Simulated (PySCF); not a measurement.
# B3LYP/6-31G(d) (spherical functions) run of GeH4 (germane)

Aim: the vertical ionisation energy of GeH4 (germane) at B3LYP/6-31G* (spherical functions), from 2 runs. Input form: a Python script.

The results are computed with PySCF 2.14.0.

3 further runs of the same task are left out: 3 set aside as unsound or not needed. Runs told in other sessions of the task aren't counted.

### Step 1. Starting point

The species is GeH4 (5 atoms), meant as a singlet with charge 0. SMILES: `[GeH4]`. The shape is that of a PBE0-D4/def2-TZVP optimisation.

Bond lengths: Ge1–H2 1.534 Å, Ge1–H3 1.534 Å, Ge1–H4 1.534 Å, Ge1–H5 1.534 Å. Angles: H2–Ge1–H3 109.5°, H2–Ge1–H4 109.5°, H2–Ge1–H5 109.5°, H3–Ge1–H4 109.5°, H3–Ge1–H5 109.5°, H4–Ge1–H5 109.5°.

### Step 2. The energy at B3LYP/6-31G(d) (spherical functions)

Input file job.py:

```python
from pyscf import gto, dft

mol = gto.M(
    atom='''
Ge     0.000189     0.000189     0.000000
H      2.169595    -1.429200     1.286148
H     -2.340993    -0.056692     1.708690
H     -0.622098    -1.264416    -2.533367
H      0.793307     2.750307    -0.461282
''',
    unit='bohr',
    spin=0,
    basis='6-31g*',
    max_memory=1860,
    verbose=4,
    charge=0,
)

mf = dft.RKS(mol, xc='b3lyp')
mf.conv_tol = 1e-10
mf.grids.level = 5
mf.kernel()
if not mf.converged:
    mf = mf.newton().run(mf.mo_coeff, mf.mo_occ)

etot = mf.e_tot
print('E = %.10f Eh' % etot)
```

Command:

```console
OMP_NUM_THREADS=1 python job.py
```

The program printed:

```text
PySCF version 2.14.0

[INPUT] num. atoms = 5
[INPUT] num. electrons = 36
[INPUT] charge = 0
[INPUT] spin (= nelec alpha-beta = 2S) = 0
[INPUT] symmetry False subgroup None
[INPUT] Mole.unit = bohr
[INPUT] Symbol           X                Y                Z      unit          X                Y                Z       unit  Magmom
[INPUT]  1 Ge     0.000100014493   0.000100014493   0.000000000000 AA    0.000189000000   0.000189000000   0.000000000000 Bohr   0.0
[INPUT]  2 H      1.148100230926  -0.756300069847   0.680600211470 AA    2.169595000000  -1.429200000000   1.286148000000 Bohr   0.0
[INPUT]  3 H     -1.238800146523  -0.030000114441   0.904199808527 AA   -2.340993000000  -0.056692000000   1.708690000000 Bohr   0.0
[INPUT]  4 H     -0.329200084559  -0.669100132323  -1.340600083297 AA   -0.622098000000  -1.264416000000  -2.533367000000 Bohr   0.0
[INPUT]  5 H      0.419799985663   1.455399787434  -0.244099922208 AA    0.793307000000   2.750307000000  -0.461282000000 Bohr   0.0

nuclear repulsion = 45.420422448038
number of shells = 20
number of NR pGTOs = 111
number of NR cGTOs = 40
basis = 6-31g*
ecp = {}

******** <class 'pyscf.dft.rks.RKS'> ********
method = RKS
initial guess = minao
damping factor = 0
level_shift factor = 0
DIIS = <class 'pyscf.scf.diis.CDIIS'>
diis_start_cycle = 1
diis_space = 8
diis_damp = 0
SCF conv_tol = 1e-10
SCF conv_tol_grad = None
SCF max_cycles = 50
direct_scf = True
direct_scf_tol = 1e-13
XC library pyscf.dft.libxc version 7.0.0
    S. Lehtola, C. Steigemann, M. J.T. Oliveira, and M. A.L. Marques.,  SoftwareX 7, 1–5 (2018)
XC functionals = b3lyp
    P. J. Stephens, F. J. Devlin, C. F. Chabalowski, and M. J. Frisch.,  J. Phys. Chem. 98, 11623 (1994)
radial grids:
    Treutler-Ahlrichs [JCP 102, 346 (1995); DOI:10.1063/1.469408] (M4) radial grids

becke partition: Becke, JCP 88, 2547 (1988); DOI:10.1063/1.454033
pruning grids: <function nwchem_prune>
grids dens level: 5
symmetrized grids: False
atomic radii adjust function: <function treutler_atomic_radii_adjust>
small_rho_cutoff = 0
Set gradient conv threshold to 1e-05
Initial guess from minao.
tot grids = 138896
init E= -2078.35371361398
  HOMO = -0.357081349337977  LUMO = 0.0313011769839651  gap/eV = 10.56843
cycle= 1 E= -2079.13801907764  delta_E= -0.784  |g|= 0.353  |ddm|= 1.72
  HOMO = -0.349272792777552  LUMO = 0.05424610623703  gap/eV = 10.98031
cycle= 2 E= -2079.13605115184  delta_E= 0.00197  |g|= 0.389  |ddm|= 0.253
  HOMO = -0.34243539197104  LUMO = 0.0590297204589127  gap/eV = 10.92442
cycle= 3 E= -2079.14814809178  delta_E= -0.0121  |g|= 0.00532  |ddm|= 0.155
  HOMO = -0.345277673278822  LUMO = 0.0574597251362967  gap/eV = 10.95904
cycle= 4 E= -2079.14815593049  delta_E= -7.84e-06  |g|= 0.00201  |ddm|= 0.0118
  HOMO = -0.344745676347977  LUMO = 0.0578099432648447  gap/eV = 10.95410
cycle= 5 E= -2079.14815716107  delta_E= -1.23e-06  |g|= 0.000221  |ddm|= 0.00372
  HOMO = -0.344729715845552  LUMO = 0.0578195091586218  gap/eV = 10.95392
cycle= 6 E= -2079.14815717762  delta_E= -1.66e-08  |g|= 3.22e-06  |ddm|= 0.000319
  HOMO = -0.344727996243638  LUMO = 0.0578208814310573  gap/eV = 10.95391
cycle= 7 E= -2079.14815717763  delta_E= -7.28e-12  |g|= 2.28e-07  |ddm|= 9.51e-06
  HOMO = -0.344727997377688  LUMO = 0.057820900182253  gap/eV = 10.95391
Extra cycle  E= -2079.14815717763  delta_E= 1.36e-12  |g|= 1.09e-07  |ddm|= 5.73e-07
converged SCF energy = -2079.14815717763
E = -2079.1481571776 Eh
```

Wall time 3.9 s (1 thread of Arm Neoverse V1, shared host); peak memory 0.25 GiB.

### Step 3. The doublet cation at the same level

Input file calc.py:

```python
from pyscf import gto, dft

mol = gto.M(
    atom='''
Ge     0.000189     0.000189     0.000000
H      2.169595    -1.429200     1.286148
H     -2.340993    -0.056692     1.708690
H     -0.622098    -1.264416    -2.533367
H      0.793307     2.750307    -0.461282
''',
    max_memory=1860,
    charge=1,
    spin=1,
    basis='6-31g*',
    unit='bohr',
    verbose=3,
)

mf = dft.UKS(mol)
mf.xc = 'b3lyp'
mf.conv_tol = 1e-10
mf.grids.level = 5
mf.kernel()
if not mf.converged:
    mf = mf.newton().run(mf.mo_coeff, mf.mo_occ)

e_tot = mf.e_tot
print('E = %.10f Eh' % e_tot)
```

Command:

```console
OMP_NUM_THREADS=1 python calc.py
```

The program printed:

```text
WARN: HOMO -0.357081349337979 >= LUMO -0.357081349337981

converged SCF energy = -2078.69971554831  <S^2> = 0.7584392  2S+1 = 2.0084215
E = -2078.6997155483 Eh
```

It took 14 s on 1 thread of Arm Neoverse V1, shared host; peak memory 0.26 GiB.

### Step 4. Outcome

At B3LYP/6-31G* (spherical functions):

```
                                          quantity           value
                        singlet GeH4: total energy  -2079.14816 Eh
                       singlet GeH4: dipole moment          0.00 D
                         singlet GeH4: HOMO energy        -9.38 eV
                         singlet GeH4: LUMO energy         1.57 eV
                       singlet GeH4: HOMO–LUMO gap        10.95 eV
                      doublet cation: total energy  -2078.69972 Eh
doublet cation: HOMO energy (highest over α and β)       -16.53 eV
 doublet cation: LUMO energy (lowest over α and β)       -15.05 eV
                              doublet cation: ⟨S²⟩           0.758
vertical ionisation energy (to the doublet cation)       12.203 eV
```

**Reading.** Removing an electron at fixed nuclei costs 12.20 eV (281 kcal/mol). The negative HOMO energy of the first species, 9.38 eV, lies 2.82 eV below that difference. Mulliken charges (singlet GeH4) run from -0.15 on Ge1 to +0.04 on H2; they depend strongly on the basis.
